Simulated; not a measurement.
# NaTi3C2: a trial structure relaxed

Where does this trial cell of NaTi3C2 go when cell and atoms are let free?

Program: an electronic-structure code. Level of theory: DFT PBE, scalar-relativistic, plane waves, PAW. These are calculated values, not measurements.

## 1. The structure to begin with

It takes space group Pmm2 (No. 25, orthorhombic). Conventional cell: a = 2.470 Å, b = 4.791 Å, c = 6.574 Å, α = 90.00°, β = 90.00°, γ = 90.00°. Around Na (site symmetry mm2) lie 2 Na at 2.47 Å and 8 Ti at 2.69 to 2.70 Å and 4 C at 2.69 Å. Ti (site symmetry m) is surrounded by 5 Ti at 2.36 to 2.47 Å and 1 C at 2.42 Å and 2 Na at 2.69 Å. Ti (site symmetry mm2) is surrounded by 4 Ti at 2.41 to 2.47 Å and 2 C at 2.41 Å and 4 Na at 2.70 Å. C (site symmetry m) is surrounded by 4 C at 2.36 to 2.47 Å and 2 Ti at 2.41 to 2.42 Å and 2 Na at 2.69 Å.

Structure file:

```cif
data_structure
_symmetry_space_group_name_H-M 'Pmm2'
_symmetry_Int_Tables_number 25
_cell_length_a 2.4702
_cell_length_b 4.7912
_cell_length_c 6.5739
_cell_angle_alpha 90.000
_cell_angle_beta 90.000
_cell_angle_gamma 90.000
_cell_volume 77.80
loop_
_atom_site_label
_atom_site_type_symbol
_atom_site_symmetry_multiplicity
_atom_site_Wyckoff_symbol
_atom_site_fract_x
_atom_site_fract_y
_atom_site_fract_z
_atom_site_occupancy
Na1 Na 1 a 0.00000 0.00000 0.00000 1
Ti1 Ti 2 h 0.50000 0.75384 0.68389 1
Ti2 Ti 1 d 0.50000 0.50000 0.00000 1
C1 C 2 h 0.50000 0.75384 0.31611 1
```

The cell is invented: 6-connected net, two elements spread over the vertices, guests in its cages (Pmm2, No. 25). Its size is a rough estimate.

## 2. Probe: one point on a coarse mesh

Input file input.yaml:

```yaml
crystal:
  lattice:
    - [2.47017118, 0.0, 0.0]
    - [0.0, 4.79121038, 0.0]
    - [0.0, 0.0, 6.57385427]
  atoms:
    - { symbol: Na, position: [0.0, 0.0, 0.0] }
    - { symbol: Ti, position: [0.5, 0.75383501, 0.683888] }
    - { symbol: Ti, position: [0.5, 0.24616499, 0.683888] }
    - { symbol: Ti, position: [0.5, 0.5, 0.0] }
    - { symbol: C, position: [0.5, 0.75383501, 0.316112] }
    - { symbol: C, position: [0.5, 0.24616499, 0.316112] }
basis:
  ecutwfc: 420
kpoints:
  mp_grid: { grid: [8, 4, 4] }
hamiltonian:
  xc: pbe
scf:
  occupations: { method: gaussian, width: 0.1 }
  lower_state_search: "off"
output:
  forces: true
  stress: true
  eigenvalues: true
```

Run with:

```console
> dft run input.yaml --threads 1 --pin off --max-ram 2560MiB --backend cpu --events-out ev --progress --plain --runs-dir out
```

What it wrote, shortened:

```text
[...]
SCF converged after 8 iterations
Free energy (F): -9475.114713 eV
[...]
E sigma→0 (E₀):  -9475.097098 eV
Entropy (-TS):   -0.035231 eV (-5.872 meV/atom)
Fermi energy:    11.610607 eV
[...]
--- Forces (eV/Å), atoms counted from 1 ---
  atom   1  Na     0.00000000     0.00000000     3.66607126
  atom   2  Ti     0.00000000    -0.64871619    -4.72321878
  atom   3  Ti     0.00000000     0.64871619    -4.72321878
  atom   4  Ti     0.00000000     0.00000000     4.99701332
  atom   5  C      0.00000000    -0.64367202     0.39153520
  atom   6  C      0.00000000     0.64367202     0.39153520
[...]
--- Stress (GPa, compression-positive) ---
       21.378432       0.000000       0.000000
        0.000000      26.421381       0.000000
        0.000000       0.000000      -5.505771
  P = ⅓ Tr σ = 14.0980 GPa (140.980 kbar)
--- Band table (eV; the first three rows and the last of 45) ---
[...]
```

Wall time 11 s (1 thread of Arm Neoverse V1, shared host); peak memory 0.35 GiB.

From the probe: pressure 14.1 GPa, largest force 5.00 eV/Å, gap on this mesh none (metal). A cheap, loose relaxation comes first.

[end of part 1 of 4]
